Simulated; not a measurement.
# Al2Cu: element swaps in one structure, part 2 of 2

The structure type of Al2Cu is kept and its elements are changed: Cu → Zn. Wanted are volume, gap and formation energy of each.

DFT PBEsol, scalar-relativistic, plane waves, PAW. The steps go on from the part before.

## 5. Relaxing cell and atoms (Al2Zn)

The input, input.yaml:

```yaml
crystal:
  lattice:
    - [-3.1731392734, 3.1731392734, 2.4039857075]
    - [3.1731392734, -3.1731392734, 2.4039857075]
    - [3.1731392734, 3.1731392734, -2.4039857075]
  atoms:
    - { symbol: Al, position: [0.8485228009, 0.6514771991, 0.5] }
    - { symbol: Al, position: [0.6514771991, 0.1514771991, 0.8029543982] }
    - { symbol: Al, position: [0.3485228009, 0.8485228009, 0.1970456018] }
    - { symbol: Al, position: [0.1514771991, 0.3485228009, 0.5] }
    - { symbol: Zn, position: [0.25, 0.25, 0.0] }
    - { symbol: Zn, position: [0.75, 0.75, 0.0] }
basis:
  ecutwfc: 420
kpoints:
  mp_grid: { grid: [10, 10, 10] }
hamiltonian:
  xc: pbesol
scf:
  occupations: { method: gaussian, width: 0.1 }
output:
  forces: true
  stress: true
  eigenvalues: true
relax:
  adjacent_minimum: "off"
  f_tol: 0.01
  max_steps: 60
  cell: { stress_tol: 0.1 }
```

Command:

```
> dft run input.yaml --threads 1 --pin off --max-ram 2560MiB --backend cpu --events-out ev --progress --plain --runs-dir out
```

Log:

```text
Warning: RAYON_NUM_THREADS=1 ignored (pool sized by the plan → 1); use --threads N
Engine: dft, x86_64-unknown-linux-gnu
Pseudopotentials: kind: paw
Pseudopotential: Al, paw, valence charge 3, recommended cutoff 420 eV (normal), Al.paw
Pseudopotential: Zn, paw, valence charge 12, recommended cutoff 420 eV (normal), Zn.paw
Functional definition: PBEsol
  exchange = pbesol_x
  correlation = pbesol_c
Crystal: 6 atoms, lattice volume = 96.821 Å³
Basis set: ecut = 420 eV, 1881 PW (Γ), exchange–correlation on 72×72×72 points (8 copies of the dense FFT grid, shifted against one another)
Bands: 24, of which v1, the nominal top of the filled ones, is band 18 counted from 1 (17 counted from 0)
Symmetry: 16 space group operations
Space group: I4/mcm (ITA 140), of the structure as read, at distance tolerance 4.6e-5 Å
k-points: 102 of 1000
Non-local potential: Al, projectors of the file, l = 0: 2, l = 1: 2, l = 2: 1
Non-local potential: Zn, projectors of the file, l = 0: 2, l = 1: 2, l = 2: 3, l = 3: 1
PAW form: soft (Blöchl's): semilocal exchange-correlation on the pseudo side does not see the compensation charge
PAW frozen core: Al, regenerated for the run's functional, and the local potential with it (the file was generated under x = pbe(κ = 0.804, μ = 0.2195149727645171), c = pbe(β = 0.06672455060314922))
PAW frozen core: Zn, regenerated for the run's functional, and the local potential with it (the file was generated under x = pbe(κ = 0.804, μ = 0.2195149727645171), c = pbe(β = 0.06672455060314922))
PAW one-centre angular grid: Al, 110 points (default); XC on 64 Gauss nodes
PAW one-centre angular grid: Zn, 590 points (default); XC on 64 Gauss nodes
Initial density: superposition of atomic densities (neutral atoms: chi_scale 0, normalization atom), corrected by the library's trained network
Initial wavefunctions: pseudopotential atomic-orbital guess
Functional: x = pbesol(κ = 0.804, μ = 0.12345679012345678), c = pbesol(β = 0.046)
SCF iter   1: F=—  HF=-8659.627244 eV  |F-HF|=—  |Δ(HF+E_count)|=         —  Δρ=2.27e-3  dr2=9.82e-3  ethr=1.77e-3  ⟨swp⟩=7.8  Hψ=14378  notcnv=0  defer=4
preconditioner: auto → Kerker (q_TF=auto, 2.314 Å⁻¹)  [metal: Δε(μ)=0.046 eV  Ē_g=9.003 eV  σ=0.100 eV  W_gap=0.25  n_scr=16 (ndim 8)  ℏωp=22.6 eV  f_vac=0.000  D(μ)=1.44/eV (n_scr^D=12)]
SCF iter   2: F=—  HF=-8659.625280 eV  |F-HF|=—  |Δ(HF+E_count)|=   1.96e-3  Δρ=1.29e-3  dr2=5.00e-3  ethr=2.73e-5  ⟨swp⟩=2.2  Hψ=4554  notcnv=0  defer=5
SCF iter   3: F=—  HF=-8659.624512 eV  |F-HF|=—  |Δ(HF+E_count)|=   7.67e-4  Δρ=1.48e-3  dr2=1.05e-3  ethr=1.39e-5  ⟨swp⟩=2.0  Hψ=4020  notcnv=0  defer=5
SCF iter   4: F=—  HF=-8659.623850 eV  |F-HF|=—  |Δ(HF+E_count)|=   6.62e-4  Δρ=1.82e-4  dr2=1.60e-5  ethr=2.93e-6  ⟨swp⟩=2.1  Hψ=3805  notcnv=0  defer=5
SCF iter   5: F=—  HF=-8659.623821 eV  |F-HF|=—  |Δ(HF+E_count)|=   2.91e-5  Δρ=7.79e-5  dr2=5.65e-6  ethr=4.43e-8  ⟨swp⟩=2.0  Hψ=4128  notcnv=0  defer=5
SCF iter   6: F=—  HF=-8659.623819 eV  |F-HF|=—  |Δ(HF+E_count)|=   1.48e-6  Δρ=2.83e-5  dr2=5.81e-7  ethr=1.57e-8  ⟨swp⟩=2.6  Hψ=4134  notcnv=0  defer=5
SCF iter   7: F=-8659.623819 eV  HF=-8659.623819 eV  |F-HF|=2.78e-9  |Δ(HF+E_count)|=   2.10e-7  Δρ=3.04e-6  dr2=8.88e-9  ethr=2.78e-10  ⟨swp⟩=7.8  Hψ=11263  notcnv=0
SCF 1 converged in 7 iterations: F = -8659.623819 eV  dr2 = 8.88e-9
relax step   1: F+E_penalty+E_count = -8659.62381918 eV  Δ(F+E_penalty+E_count) = +0.000e0 eV  max|allowed force component| = 1.474e-3 eV/Å  Δτ_max = 0.0000 Å  P = -0.283 GPa  Ω = 96.821 Å³  (7 SCF iters, dr2 threshold 1.00e-7 eV, accepted)
Crystal: 6 atoms, lattice volume = 96.172 Å³
Basis set: ecut = 420 eV, 1897 PW (Γ), exchange–correlation on 72×72×72 points (8 copies of the dense FFT grid, shifted against one another)
Initial density: handed on by an earlier stage of this run
Initial wavefunctions: those handed on with the density
iter 1 solved again at ethr=3.96e-6 eV; its pass at ethr=3.10e-3 eV (dr2=1.42e-3 eV) is discarded
SCF iter   1: F=—  HF=-8659.639332 eV  |F-HF|=—  |Δ(HF+E_count)|=         —  Δρ=1.18e-3  dr2=1.49e-3  ethr=3.96e-6  ⟨swp⟩=2.0  Hψ=15521  notcnv=0
preconditioner: auto → Kerker (q_TF=auto, 2.316 Å⁻¹)  [metal: Δε(μ)=0.040 eV  Ē_g=8.997 eV  σ=0.100 eV  W_gap=0.22  n_scr=16 (ndim 8)  ℏωp=22.7 eV  f_vac=0.000  D(μ)=2.18/eV (n_scr^D=16)]
SCF iter   2: F=—  HF=-8659.639050 eV  |F-HF|=—  |Δ(HF+E_count)|=   2.82e-4  Δρ=4.96e-4  dr2=3.18e-4  ethr=3.96e-6  ⟨swp⟩=2.0  Hψ=3580  notcnv=0
SCF iter   3: F=—  HF=-8659.638942 eV  |F-HF|=—  |Δ(HF+E_count)|=   1.08e-4  Δρ=3.72e-4  dr2=1.76e-4  ethr=8.83e-7  ⟨swp⟩=2.0  Hψ=3548  notcnv=0
SCF iter   4: F=—  HF=-8659.638894 eV  |F-HF|=—  |Δ(HF+E_count)|=   4.81e-5  Δρ=7.83e-5  dr2=3.35e-6  ethr=4.88e-7  ⟨swp⟩=2.5  Hψ=4072  notcnv=0
SCF iter   5: F=-8659.638894 eV  HF=-8659.638894 eV  |F-HF|=7.57e-8  |Δ(HF+E_count)|=   1.42e-7  Δρ=1.04e-5  dr2=1.37e-7  ethr=1.67e-9  ⟨swp⟩=6.9  Hψ=12313  notcnv=0
SCF 2 converged in 5 iterations: F = -8659.638894 eV  dr2 = 1.37e-7
relax step   2: F+E_penalty+E_count = -8659.63889436 eV  Δ(F+E_penalty+E_count) = -1.508e-2 eV  max|allowed force component| = 7.418e-3 eV/Å  Δτ_max = 0.0004 Å  P = +0.112 GPa  Ω = 96.172 Å³  energy of the carried Pulay correction = +2.819e-4 eV  (5 SCF iters, dr2 threshold 6.00e-7 eV, accepted)
Crystal: 6 atoms, lattice volume = 96.417 Å³
Basis set: ecut = 420 eV, 1905 PW (Γ), exchange–correlation on 72×72×72 points (8 copies of the dense FFT grid, shifted against one another)
iter 1 solved again at ethr=2.22e-6 eV; its pass at ethr=3.10e-3 eV (dr2=8.00e-4 eV) is discarded
SCF iter   1: F=—  HF=-8659.649580 eV  |F-HF|=—  |Δ(HF+E_count)|=         —  Δρ=8.53e-4  dr2=7.67e-4  ethr=2.22e-6  ⟨swp⟩=2.0  Hψ=15944  notcnv=0
preconditioner: auto → Kerker (q_TF=auto, 2.315 Å⁻¹)  [metal: Δε(μ)=0.032 eV  Ē_g=9.004 eV  σ=0.100 eV  W_gap=0.18  n_scr=16 (ndim 8)  ℏωp=22.7 eV  f_vac=0.000  D(μ)=2.74/eV (n_scr^D=16)]
SCF iter   2: F=—  HF=-8659.649451 eV  |F-HF|=—  |Δ(HF+E_count)|=   1.28e-4  Δρ=5.34e-4  dr2=3.06e-4  ethr=2.13e-6  ⟨swp⟩=1.0  Hψ=2448  notcnv=0
SCF iter   3: F=—  HF=-8659.649370 eV  |F-HF|=—  |Δ(HF+E_count)|=   8.15e-5  Δρ=1.29e-4  dr2=9.81e-6  ethr=8.50e-7  ⟨swp⟩=3.0  Hψ=4432  notcnv=0
SCF iter   4: F=—  HF=-8659.649363 eV  |F-HF|=—  |Δ(HF+E_count)|=   6.56e-6  Δρ=5.23e-5  dr2=1.46e-6  ethr=2.73e-8  ⟨swp⟩=2.0  Hψ=4185  notcnv=0
SCF iter   5: F=-8659.649363 eV  HF=-8659.649363 eV  |F-HF|=2.87e-8  |Δ(HF+E_count)|=   3.45e-7  Δρ=8.68e-6  dr2=6.53e-8  ethr=1.67e-9  ⟨swp⟩=6.3  Hψ=11910  notcnv=0
SCF 3 converged in 5 iterations: F = -8659.649363 eV  dr2 = 6.53e-8
relax step   3: F+E_penalty+E_count = -8659.64936278 eV  Δ(F+E_penalty+E_count) = -1.047e-2 eV  max|allowed force component| = 1.584e-2 eV/Å  Δτ_max = 0.0049 Å  P = -0.197 GPa  Ω = 96.417 Å³  energy of the carried Pulay correction = +1.855e-4 eV  (5 SCF iters, dr2 threshold 6.00e-7 eV, accepted)
[... 9 lines left out ...]
relax step   4: F+E_penalty+E_count = -8659.66606410 eV  Δ(F+E_penalty+E_count) = -1.670e-2 eV  max|allowed force component| = 3.071e-3 eV/Å  Δτ_max = 0.0008 Å  P = +0.035 GPa  Ω = 96.065 Å³  energy of the carried Pulay correction = +3.438e-4 eV  (5 SCF iters, dr2 threshold 6.00e-7 eV, accepted)
[... 11 lines left out ...]
relax step   5: F+E_penalty+E_count = -8659.63281013 eV  Δ(F+E_penalty+E_count) = +3.325e-2 eV  max|allowed force component| = 5.183e-3 eV/Å  Δτ_max = 0.0161 Å  P = -0.059 GPa  Ω = 96.490 Å³  energy of the carried Pulay correction = +1.939e-4 eV  (6 SCF iters, dr2 threshold 6.00e-7 eV, rejected (line search))
[... 13 lines left out ...]
relax step   6: F+E_penalty+E_count = -8659.67244780 eV  Δ(F+E_penalty+E_count) = -6.384e-3 eV  max|allowed force component| = 9.613e-4 eV/Å  Δτ_max = 0.0046 Å  P = -0.139 GPa  Ω = 96.276 Å³  energy of the carried Pulay correction = +2.627e-4 eV  (8 SCF iters, accepted)
[... 9 lines left out ...]
relax step   7: F+E_penalty+E_count = -8659.67255887 eV  Δ(F+E_penalty+E_count) = -1.111e-4 eV  max|allowed force component| = 4.978e-3 eV/Å  Δτ_max = 0.0013 Å  P = +0.200 GPa  Ω = 95.887 Å³  energy of the carried Pulay correction = +4.291e-4 eV  (5 SCF iters, dr2 threshold 9.60e-8 eV, rejected (line search))
[... 11 lines left out ...]
relax step   8: F+E_penalty+E_count = -8659.67262660 eV  Δ(F+E_penalty+E_count) = -1.788e-4 eV  max|allowed force component| = 1.847e-3 eV/Å  Δτ_max = 0.0001 Å  P = -0.020 GPa  Ω = 96.142 Å³  energy of the carried Pulay correction = +3.202e-4 eV  (7 SCF iters, accepted)
Initial wavefunctions: pseudopotential atomic-orbital guess (no wavefunctions were taken with the density)
iter 1 solved again at ethr=1.36e-7 eV; its pass at ethr=3.10e-3 eV (dr2=4.91e-5 eV) is discarded
SCF iter   1: F=—  HF=-8659.672981 eV  |F-HF|=—  |Δ(HF+E_count)|=         —  Δρ=4.14e-4  dr2=3.88e-6  ethr=1.36e-7  ⟨swp⟩=2.9  Hψ=20117  notcnv=0
preconditioner: auto → Kerker (q_TF=auto, 2.316 Å⁻¹)  [metal: Δε(μ)=0.023 eV  Ē_g=9.013 eV  σ=0.100 eV  W_gap=0.13  n_scr=16 (ndim 8)  ℏωp=22.7 eV  f_vac=0.000  D(μ)=1.60/eV (n_scr^D=12)]
SCF iter   2: F=—  HF=-8659.673006 eV  |F-HF|=—  |Δ(HF+E_count)|=   2.50e-5  Δρ=2.10e-4  dr2=1.16e-6  ethr=1.08e-8  ⟨swp⟩=1.0  Hψ=2460  notcnv=0
SCF iter   3: F=—  HF=-8659.673011 eV  |F-HF|=—  |Δ(HF+E_count)|=   5.56e-6  Δρ=2.82e-5  dr2=3.40e-7  ethr=3.23e-9  ⟨swp⟩=2.0  Hψ=3613  notcnv=0
SCF iter   4: F=—  HF=-8659.673011 eV  |F-HF|=—  |Δ(HF+E_count)|=   2.03e-7  Δρ=1.50e-6  dr2=5.20e-10  ethr=9.44e-10  ⟨swp⟩=2.0  Hψ=3794  notcnv=0
SCF iter   5: F=-8659.673011 eV  HF=-8659.673011 eV  |F-HF|=8.55e-11  |Δ(HF+E_count)|=  8.53e-10  Δρ=4.16e-7  dr2=5.03e-11  ethr=1.00e-12  ⟨swp⟩=4.7  Hψ=9282  notcnv=0
SCF 9 converged in 5 iterations: F = -8659.673011 eV  dr2 = 5.03e-11
relax step   9: F+E_penalty+E_count = -8659.67301115 eV  Δ(F+E_penalty+E_count) = -3.846e-4 eV  max|allowed force component| = 2.032e-3 eV/Å  Δτ_max = 0.0000 Å  P = -0.023 GPa  Ω = 96.142 Å³  stress off target by 2.68e-2 GPa  SCF on the basis re-selected at this cell (its energy is not comparable with the rows above)  (5 SCF iters)
basis re-selected at this cell: Δ(F+E_penalty+E_count) = -3.846e-4 eV, ΔP = -0.003 GPa vs the last step (what re-selecting the basis moved, of the pressure what is left beyond the Pulay correction that the steps carried, after the strain that the cell walked since its last selection, with what the two solves' SCF thresholds leave and, on support functions, any second-order correction that the steps lacked; it is no measure of the basis error at this ecutwfc). This SCF's stress stands 2.68e-2 GPa from its target on what of the cell is left free (relax.cell.stress_tol is 1.00e-1 GPa) and its largest allowed force component is 2.03e-3 eV/Å (relax.f_tol is 1.00e-2 eV/Å): within both
SCF converged after 5 iterations
Free energy (F): -8659.673011 eV
Harris-Foulkes:  -8659.673011 eV  (|F-HF|=8.55e-11)
Internal energy: -8659.665002 eV  (E = F + TS)
E sigma→0 (E₀):  -8659.669007 eV
Entropy (-TS):   -0.008009 eV (-1.335 meV/atom)
Fermi energy:    8.990739 eV
--- Per-component energies (eV) ---
  E_band       = 90.513132
  E_kinetic    = 354.223525
  E_local      = -4217.640399  (includes V_loc(G=0)·N_el)
  E_nonlocal   = 1257.997347
  E_hartree    = 1852.765448
  E_xc         = -432.476336
  E_vxc        = -226.142059  (∫ρ·V_xc dr)
  E_paw        = -5386.784611  (= ΣΔE_a)
  E_vpaw       = -783.455513  (= ΣTr[D̂ρ^β])
  E_aug_tail   = -0.000756  (compensation charges beyond the density's cutoff)
  E_ewald      = -2089.420488
  E_core_change = 1.671266  (= ΣΔE_core)
  E_smearing   = -0.008009  (= −TS)
  E_closure    = 0.000000  (closes the sum)
  Σ components = -8659.673011   (vs F -8659.673011, Δ=0.00e0)
--- Forces (eV/Å), atoms counted from 1 ---
  atom   1  Al     0.00203221    -0.00203221     0.00000000
  atom   2  Al     0.00203221     0.00203221     0.00000000
  atom   3  Al    -0.00203221    -0.00203221    -0.00000000
  atom   4  Al    -0.00203221     0.00203221    -0.00000000
  atom   5  Zn    -0.00000000     0.00000000     0.00000000
  atom   6  Zn     0.00000000    -0.00000000    -0.00000000
  max |Σ_I F_I| component: 5.20e-18 eV/Å
--- Stress (GPa, compression-positive) ---
       -0.026770       0.000000       0.000000
        0.000000      -0.026770      -0.000000
        0.000000      -0.000000      -0.015851
  P = ⅓ Tr σ = -0.0231 GPa (-0.231 kbar)
--- Band table (eV; the first three rows and the last of 102) ---
  k-point 0: bands = ["-2.1207", "0.2714", "0.4194", "0.4194", "0.6295", "0.8749", "0.9862", "1.0625", "1.3162", "1.3162", "1.3942", "5.4920", "5.4920", "5.7661", "6.3025", "6.8254", "7.3021", "7.3021", "7.7855", "8.1477", "8.2045", "8.8763", "8.8763", "13.4495"]
  k-point 1: bands = ["-2.0443", "0.2717", "0.4162", "0.4283", "0.6345", "0.8679", "0.9898", "1.0568", "1.3159", "1.3162", "1.3851", "4.3664", "5.5707", "6.1232", "6.2482", "6.9383", "7.0073", "7.5202", "7.6501", "8.6090", "8.7099", "9.1899", "9.2718", "12.1654"]
  k-point 2: bands = ["-1.8178", "0.2720", "0.4077", "0.4519", "0.6450", "0.8499", "0.9993", "1.0407", "1.3150", "1.3163", "1.3628", "3.1291", "5.7570", "5.8013", "6.4503", "6.4771", "6.6242", "7.1386", "9.0913", "9.4821", "9.6235", "9.9580", "10.0682", "10.9587"]
  k-point 101: bands = ["-0.0105", "0.4662", "0.5065", "0.5065", "0.9100", "0.9597", "1.0446", "1.1270", "1.3128", "1.3128", "1.5618", "1.9670", "1.9670", "2.9129", "3.6187", "4.4254", "10.2832", "10.9697", "10.9697", "11.5668", "12.0541", "12.1932", "12.1932", "12.3964"]
--- Relaxed structure (8 steps of the walk, 6 accepted, 1 SCFs on fresh bases) ---
  F+E_penalty+E_count = -8659.67301115 eV   max|allowed force component| = 2.032e-3 eV/Å   (the final SCF, on the basis selected at the relaxed cell)
  cell:  # Å, volume = 96.1423 Å³
    - [-3.0865900526933214, 3.0865900526933214, 2.5228806986431596]
    - [3.0865900526933214, -3.0865900526933214, 2.5228806986431596]
    - [3.0865900526933214, 3.0865900526933214, -2.5228806986431596]
  atoms:
    - { symbol: Al, position: [0.8475121992864196, 0.6524878007135806, 0.5] }
    - { symbol: Al, position: [0.6524878007135801, 0.15248780071358045, 0.8049756014271606] }
    - { symbol: Al, position: [0.3475121992864195, 0.8475121992864194, 0.195024398572839] }
    - { symbol: Al, position: [0.15248780071358042, 0.3475121992864194, 0.49999999999999994] }
    - { symbol: Zn, position: [0.25, 0.25, 5.694687390361284e-21] }
    - { symbol: Zn, position: [0.75, 0.75, 5.6946873903613936e-21] }
```

It took 64 s on 1 thread of Intel Xeon 6975P-C (Granite Rapids), shared host; peak memory 0.54 GiB.

Step by step:

| step | energy from step 1 (eV/cell) | largest force component (eV/Å) | pressure (GPa) | volume (Å³) |
| --- | --- | --- | --- | --- |
| 1 | 0.0000 | 0.0015 | -0.28 | 96.82 |
| 2 | -0.0151 | 0.0074 | 0.11 | 96.17 |
| 3 | -0.0255 | 0.0158 | -0.20 | 96.42 |
| 4 | -0.0422 | 0.0031 | 0.03 | 96.06 |
| 5 | -0.0090 | 0.0052 | -0.06 | 96.49 |
| 6 | -0.0486 | 0.0010 | -0.14 | 96.28 |
| 7 | -0.0487 | 0.0050 | 0.20 | 95.89 |
| 8 | -0.0488 | 0.0018 | -0.02 | 96.14 |
| 9 | -0.0492 | 0.0020 | -0.02 | 96.14 |

Step 1 is the start. Step 9 repeats the geometry before it on a plane-wave basis chosen anew for that cell, so its energy need not be comparable with the rows above. Steps 5, 7 were tried and not accepted.

Lengths and angles in the start's conventional setting:

|  | before | after | change |
| --- | --- | --- | --- |
| a (Å) | 6.346 | 6.173 | -2.7 % |
| b (Å) | 6.346 | 6.173 | -2.7 % |
| c (Å) | 4.808 | 5.046 | +4.9 % |
| volume (Å³/atom) | 16.14 | 16.02 | -0.7 % |
| shortest distance (Å) | 2.404 | 2.523 | +4.9 % |
| space group (0.01 Å) | I4/mcm | I4/mcm | same |

The run keeps the 16 symmetry operations of the start, so it could not have lowered the symmetry.

## 6. The crystals compared

Lengths are those of the vectors of the cell that was run:

```tsv
swap	formula	volume (Å³/atom)	a (Å)	b (Å)	c (Å)	gap (eV)	space group	ΔH_f (eV/atom)
none	Al2Cu	14.45	4.877	4.877	4.877	metal	I4/mcm (140)	-0.175
Cu → Zn	Al2Zn	16.02	5.042	5.042	5.042	metal	I4/mcm (140)	0.056
```

Lengths are those of the computed cell. Formation energies count from the elements' standard states in the same functional (gases as molecules), at zero temperature and without zero-point motion.

## 7. Results

The summary covers parts 1 to 2.

```
       quantity                                                value
Cu → Zn (Al2Zn)  16.02 Å³/atom, gap none (metal), ΔH_f +0.06 eV/atom
```

**Reading.** Cu → Zn changes the volume per atom by +10.9 %. Both are metals at this level. Al2Cu has the lowest formation energy in this structure (-0.17 eV/atom). Al2Zn lies above the elements, so it would not form from them in this structure. A negative value alone does not show stability: other structures and competing compounds were not computed.
